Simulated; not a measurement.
The system is HfO2.

```
CELL_PARAMETERS angstrom
0.00000 2.55750 2.55750
2.55750 0.00000 2.55750
2.55750 2.55750 0.00000
ATOMIC_POSITIONS crystal
Hf 0.00000 0.00000 0.00000
O 0.75000 0.75000 0.75000
O 0.25000 0.25000 0.25000
```

Measurements of this composition are mostly on another form, of space group No. 14.

A run of the program on this cell left the log below. Logs are shortened: lines on timing, memory, paths and dates and some standing lists are left out, and cuts for length are marked.

```text
Warning: RAYON_NUM_THREADS=2 ignored (pool sized by the plan → 2); use --threads N
Hf: projections on atomic orbitals take those of the free atom [Kr 4d10] 4f14 5s2 5p6 5d2 6s2, of charge +0.00 (hamiltonian.pseudopotentials.projection_atoms); the dataset's partial waves leave at most 4.9e-5 of an orbital's norm unspanned inside its sphere
O: projections on atomic orbitals take those of the free atom [He] 2s2 2p4, of charge +0.00 (hamiltonian.pseudopotentials.projection_atoms); the dataset's partial waves leave at most 1.9e-8 of an orbital's norm unspanned inside its sphere
scf.n_extra_bands = 7 over 19 filled bands (N_el = 38.0): the run solves 26 bands
Engine: dft, x86_64-unknown-linux-gnu
Pseudopotentials: kind: paw
Pseudopotential: Hf, paw, valence charge 26, recommended cutoff 420 eV (normal), Hf.paw
Pseudopotential: O, paw, valence charge 6, recommended cutoff 420 eV (normal), O.paw
Functional definition: SPW92
  exchange = slater_x
  correlation = pw_c
Crystal: 3 atoms, lattice volume = 33.456 Å³
Basis set: ecut = 420 eV, 645 PW (Γ)
Bands: 26, of which v1, the nominal top of the filled ones, is band 19 counted from 1 (18 counted from 0)
Symmetry: 48 space group operations
Space group: Fm-3m (ITA 225), of the structure as read, at distance tolerance 3.2e-5 Å
k-points: 35 of 729
Non-local potential: Hf, projectors of the file, l = 0: 3, l = 1: 2, l = 2: 2, l = 3: 3
Non-local potential: O, projectors of the file, l = 0: 2, l = 1: 2, l = 2: 1
PAW form: soft (Blöchl's): semilocal exchange-correlation on the pseudo side does not see the compensation charge
PAW frozen core: Hf, regenerated for the run's functional, and the local potential with it (the file was generated under x = pbe(κ = 0.804, μ = 0.2195149727645171), c = pbe(β = 0.06672455060314922))
PAW frozen core: O, regenerated for the run's functional, and the local potential with it (the file was generated under x = pbe(κ = 0.804, μ = 0.2195149727645171), c = pbe(β = 0.06672455060314922))
PAW one-centre angular grid: Hf, 590 points (default); XC on 64 Gauss nodes
PAW one-centre angular grid: O, 110 points (default); XC on 64 Gauss nodes
Initial density: superposition of atomic densities (chi_scale 0.1, normalization cell, long waves kept (reshape's long-wave potential 0.00 eV rms))
Initial wavefunctions: pseudopotential atomic-orbital guess
Functional: x = slater, c = lda
SCF iter   1: F=—  HF=-16592.597268 eV  |F-HF|=—  |Δ(HF+E_count)|=         —  Δρ=8.38e-2  dr2=1.75e0  ethr=3.10e-3  ⟨swp⟩=4.6  Hψ=3294  notcnv=0  defer=6
preconditioner: auto → none  [insulator: Δε(μ)=3.024 eV  Ē_g=21.043 eV  σ=0.050 eV  W_gap=1.00  n_scr=14 (ndim 8)  ℏωp=38.5 eV  f_vac=0.002  D(μ)=0.00/eV (n_scr^D=0)  ε∞_Penn≈4.4]
[... 12 lines left out ...]
Harris-Foulkes:  -16592.042190 eV  (|F-HF|=2.47e-10)
Internal energy: -16592.042190 eV  (E = F + TS)
E sigma→0 (E₀):  -16592.042190 eV
Fermi energy:    17.054927 eV
--- Per-component energies (eV) ---
  E_band       = 17.573371
  E_kinetic    = 766.789101
  E_local      = -5824.486717  (includes V_loc(G=0)·N_el)
  E_nonlocal   = -1132.267838
  E_hartree    = 2656.427857
  E_xc         = -441.650363
  E_vxc        = -451.968658  (∫ρ·V_xc dr)
  E_hubbard    = 0.816983  (on-site DFT+U / exact-exchange correction)
  E_vhub       = 0.574228  (the Hubbard potential's part of the band-sum identity)
  E_paw        = -6978.220193  (= ΣΔE_a)
  E_vpaw       = 1346.071203  (= ΣTr[D̂ρ^β])
  E_aug_tail   = 0.005053  (compensation charges beyond the density's cutoff)
  E_ewald      = -5642.107159
  E_core_change = 2.651086  (= ΣΔE_core)
  E_smearing   = -0.000000  (= −TS)
  E_closure    = -0.000000  (closes the sum)
  Σ components = -16592.042190   (vs F -16592.042190, Δ=0.00e0)
--- Forces (eV/Å), atoms counted from 1 ---
  atom   1  Hf    -0.00000000    -0.00000000     0.00000000
  atom   2  O     -0.00000000    -0.00000000    -0.00000000
  atom   3  O      0.00000000    -0.00000000     0.00000000
  max |Σ_I F_I| component: 2.89e-18 eV/Å
--- Stress (GPa, compression-positive) ---
      -15.206524      -0.000000       0.000000
        0.000000     -15.206524      -0.000000
       -0.000000      -0.000000     -15.206524
  P = ⅓ Tr σ = -15.2065 GPa (-152.065 kbar)
--- Band table (eV; the first three rows and the last of 35) ---
  k-point 0: bands = ["-46.0527", "-14.5838", "-14.5838", "-14.5838", "-3.1777", "-0.3179", "3.9802", "3.9802", "3.9802", "4.0419", "4.0419", "4.0419", "4.2614", "9.9613", "9.9613", "9.9613", "14.5883", "14.5883", "14.5883", "19.0702", "19.0702", "20.5492", "25.3059", "25.3059", "25.3059", "28.7576"]
  k-point 1: bands = ["-46.0512", "-14.6323", "-14.5892", "-14.5892", "-3.0181", "-0.4243", "3.9826", "3.9826", "3.9831", "4.0378", "4.0378", "4.0420", "4.2241", "10.0795", "10.0795", "10.2891", "14.2065", "14.3672", "14.3672", "19.2910", "19.2910", "21.0548", "24.7249", "25.0944", "25.0944", "28.3455"]
  k-point 2: bands = ["-46.0466", "-14.7517", "-14.6029", "-14.6029", "-2.6110", "-0.6682", "3.9879", "3.9879", "3.9922", "4.0288", "4.0288", "4.0423", "4.1503", "10.3849", "10.3849", "11.0865", "13.4022", "13.9155", "13.9155", "19.6762", "19.6762", "21.8355", "23.9908", "24.6804", "24.6804", "27.4985"]
  k-point 34: bands = ["-46.0361", "-14.8742", "-14.8155", "-14.6913", "-1.2411", "-1.2339", "4.0034", "4.0075", "4.0113", "4.0146", "4.0164", "4.0306", "4.0369", "9.8960", "10.3556", "12.3777", "12.7914", "13.8782", "14.8584", "19.8325", "20.2692", "22.0574", "22.2322", "23.3285", "27.2088", "28.3891"]
Occupation matrices written to <dir>
```

Task: What input gives this log?

Result: Band structure with LDA+U, no spin polarisation. The files as run (others can give the same):

input.yaml
```yaml
crystal:
  lattice:
    - [0.0, 2.5575, 2.5575]
    - [2.5575, 0.0, 2.5575]
    - [2.5575, 2.5575, 0.0]
  atoms:
    - { symbol: Hf, position: [0.0, 0.0, 0.0] }
    - { symbol: O, position: [0.75, 0.75, 0.75] }
    - { symbol: O, position: [0.25, 0.25, 0.25] }
hamiltonian:
  xc: lda
  pseudopotentials: { kind: paw }
  hubbard: { sites: [{ species: Hf, l: d, u_eff: 1.0 }] }
kpoints:
  mp_grid: { grid: [9, 9, 9] }
  band_path:
    path:
      - [[0.0, 0.0, 0.0], [0.5, 0.0, 0.5], [0.5, 0.25, 0.75], [0.375, 0.375, 0.75], [0.0, 0.0, 0.0], [0.5, 0.5, 0.5], [0.625, 0.25, 0.625], [0.5, 0.25, 0.75], [0.5, 0.5, 0.5], [0.375, 0.375, 0.75]]
      - [[0.625, 0.25, 0.625], [0.5, 0.0, 0.5]]
    npoints: 14
scf:
  occupations: { method: fermi_dirac, width: 0.05 }
  n_extra_bands: 7
output:
  forces: true
  stress: true
  eigenvalues: true
  fatbands: true
  write_density: true
  write_potential: true
  elf: true
  volumetric_format: npy
```

Potentials or basis: built-in PAW.
The run is started by
```sh
$ dft run input.yaml --threads 2 --pin off --max-ram 5120MiB --backend cpu --events-out ev --progress --plain --runs-dir out
```

Caveat: the k mesh misses the band edges, so the gap on the mesh is wider than the one along the path; the pressure holds a Pulay correction of +1.1 GPa for the finite cutoff; spin-orbit coupling is left out, which moves the levels of the heavy elements; the PAW data sets come from PBE, with cores solved anew for the run's functional, which leaves a small shift of forces and pressure.

Time and hardware: the LDA+U band structure behind this (3 atoms in its input) took 1.6 s of wall time on 2 threads of AMD EPYC 9B45 (Zen 5), with a peak memory of 0.43 GiB. The host was shared with other jobs. The program was a development build.
